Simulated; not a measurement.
**GaLiH2+ (doublet): trial inputs and their diagnosis**

3 inputs are run for GaLiH2+ (doublet) as typed; the log has to tell whether the result can be used and what must change.

Method: the settings change from run to run; program: unnamed code, Gaussian basis.

39 further runs of the same task are left out: 15 for a known fault of the program, 8 that didn't finish, 16 set aside as unsound or not needed. Runs told in other sessions of the task aren't counted.

### Step 1. What is computed

The geometry is a PBE0/def2-TZVP stationary point (not a proven minimum) of the parent state, kept for this charge and spin. No spin-orbit coupling is included. The filled d shell of Ga may be among the frozen orbitals whatever the setting's name suggests.

4 atoms, charge 1, spin multiplicity 2.

Atoms are counted from 1 here; the program's logs count them from 0.

Bond lengths: Ga1–Li2 2.341 Å, Ga1–H3 1.647 Å, Ga1–H4 1.647 Å, Li2–H3 1.857 Å, Li2–H4 1.857 Å. Angles: Li2–Ga1–H3 52.0°, Li2–Ga1–H4 52.0°, H3–Ga1–H4 101.2°, Ga1–Li2–H3 44.4°, Ga1–Li2–H4 44.4°, H3–Li2–H4 86.5°, Ga1–H3–Li2 83.6°, Ga1–H4–Li2 83.6°.

### Step 2. Input 1

Contents of in.yaml:

```yaml
crystal:
  periodic: [false, false, false]
  atoms:
    - {symbol: Ga, position_ang: [-0.000932, 0.000000, 0.232544]}
    - {symbol: Li, position_ang: [-0.057897, -0.000001, -2.107496]}
    - {symbol: H, position_ang: [0.231589, -1.272323, -0.786532]}
    - {symbol: H, position_ang: [0.231589, 1.272322, -0.786533]}
basis:
  gaussian: {orbitals: 6-31G}
total_charge: 1
magnetization: {spin_polarized: false, initial_magnetization: 1}
correlation: {method: fic_mrcisd_q, electrons: outside_noble_gas, active_space: {window: {electrons: 3, orbitals: 3}, states: [{multiplicity: 2, weights: [1, 1]}], root: 5}}
```

Started as:

```
$ dft run in.yaml --threads 1 --pin off --events-out ev --progress --plain --max-ram 2393MiB
```

What it wrote:

```text
Error: the active space averages no state 5, counted from zero
```

It took 0.03 s on 1 thread of AMD EPYC 9B14, shared host.

Diagnosis: The run was refused. The root asked for lies beyond the states averaged. To mend it, average more states or name a lower root.

### Step 3. Input 2

Contents of in.yaml:

```yaml
crystal:
  periodic: [false, false, false]
  atoms:
    - {symbol: Ga, position_ang: [-0.000932, 0.000000, 0.232544]}
    - {symbol: Li, position_ang: [-0.057897, -0.000001, -2.107496]}
    - {symbol: H, position_ang: [0.231589, -1.272323, -0.786532]}
    - {symbol: H, position_ang: [0.231589, 1.272322, -0.786533]}
basis:
  gaussian: {orbitals: 6-31G}
total_charge: 1
magnetization: {spin_polarized: false, initial_magnetization: 7}
hamiltonian: {xc: hf}
output: {forces: true, orbitals: {seedname: orbitals}}
```

Launched as before.

What it wrote, shortened:

```text
Functional definition: HF
  name "HF"
  cite "Fock, Z. Phys. 61, 126 (1930) doi:10.1007/BF01340294"
  parent pbe
[...]
440 factors; integrals over basis functions are off by at most 5.0e-4 eV
[...]
a density is far from that of the atoms, so the factors are made again for it
476 factors; integrals over basis functions are off by at most 4.0e-4 eV
mean field -52518.13145231 eV, -1930.0057328045 hartree, gradient 7.2e-7 eV, S^2 15.750000; 0 other end points of the search recorded, 0 dependent functions left out
[...]
reference -52518.13145231 eV, -1930.0057328045 hartree; 21, 14 occupied and 21, 28 virtual orbitals, 476 factors
Total energy: -52518.13145231 eV, -1930.0057328045 hartree
Atom 0 at    -0.000932     0.000000     0.232544 Å, force    -2.334843     0.000005    12.766448 eV/Å
Atom 1 at    -0.057897    -0.000001    -2.107496 Å, force    -0.157188    -0.000001    -2.752204 eV/Å
Atom 2 at     0.231589    -1.272323    -0.786532 Å, force     1.246015    -8.082421    -5.007118 eV/Å
Atom 3 at     0.231589     1.272322    -0.786533 Å, force     1.246015     8.082417    -5.007125 eV/Å
Dipole moment:     0.020848    -0.000001    -1.799893 e Å
```

Wall time 2.2 s (1 thread of AMD EPYC 9B14, shared host).

What is wrong: The run converged, which proves nothing about the input. Far too many unpaired electrons are asked for. Its energy belongs to the state of multiplicity 8, not to the doublet that was meant. Fix: set initial_magnetization to that of the wanted state.

### Step 4. Input 3

Contents of in.yaml:

```yaml
crystal:
  periodic: [false, false, false]
  atoms:
    - {symbol: Ga, position_ang: [-0.000493, 0.000000, 0.123062]}
    - {symbol: Li, position_ang: [-0.030639, -0.000001, -1.115287]}
    - {symbol: H, position_ang: [0.122557, -0.673313, -0.416233]}
    - {symbol: H, position_ang: [0.122557, 0.673313, -0.416233]}
basis:
  gaussian: {orbitals: 6-31G, fitting: {mean_field: def2-universal-jkfit}}
total_charge: 1
magnetization: {spin_polarized: false, initial_magnetization: 1}
correlation: {active_space: {ras: {orbitals: [2, 1, 24], electrons: 5, max_holes: 2, max_particles: 2}, fixed_orbitals: true}}
output: {forces: true}
```

Same command.

What it wrote, shortened:

```text
Functional definition: HF
  name "HF"
  cite "Fock, Z. Phys. 61, 126 (1930) doi:10.1007/BF01340294"
  parent pbe
[...]
353 factors; integrals over basis functions are off by at most 4.3e-3 eV
[...]
mean field -52511.51116045 eV, -1929.7624415660 hartree, gradient 1.8e-6 eV, S^2 0.750000; 2 other end points of the search recorded, 0 dependent functions left out
reference -52511.51116045 eV, -1929.7624415660 hartree; 18, 17 occupied and 24, 25 virtual orbitals, 353 factors
state -52512.67350936 eV, -1929.8051571006 hartree
[...]
Total energy: -52512.67350936 eV, -1929.8051571006 hartree
Atom 0 at    -0.000493     0.000000     0.123062 Å, force   -17.173793     0.000040   104.733892 eV/Å
Atom 1 at    -0.030639    -0.000001    -1.115287 Å, force    -5.655826    -0.000020   -49.475784 eV/Å
Atom 2 at     0.122557    -0.673313    -0.416233 Å, force    11.414814   -55.847103   -27.629032 eV/Å
Atom 3 at     0.122557     0.673313    -0.416233 Å, force    11.414805    55.847083   -27.629076 eV/Å
Dipole moment:     0.127929    -0.000000    -0.391887 e Å
```

It took 0.6 s on 1 thread of AMD EPYC 9B14, shared host.

Diagnosis: The run converged, which proves nothing about the input. The coordinates are scaled by the bohr-ångström factor. The shortest distance is 0.87 Å, against 1.65 Å in the geometry of step 1. Its energy belongs to another geometry. Fix: restore the coordinates in ångström.

### Step 5. Summary

```
input                level      ended                                                   cause    time
    1  MRCISD+Q(3,3)/6-31G    refused      the root asked for lies beyond the states averaged  0.03 s
    2      HF (ROHF)/6-31G  converged           far too many unpaired electrons are asked for   2.2 s
    3           CISD/6-31G  converged  the coordinates are scaled by the bohr-ångström factor   0.6 s
```

1 refused, 2 converged. The input that converges on a wrong geometry or spin is the dangerous one: no error points at it, so geometry and ⟨S²⟩ have to be checked.
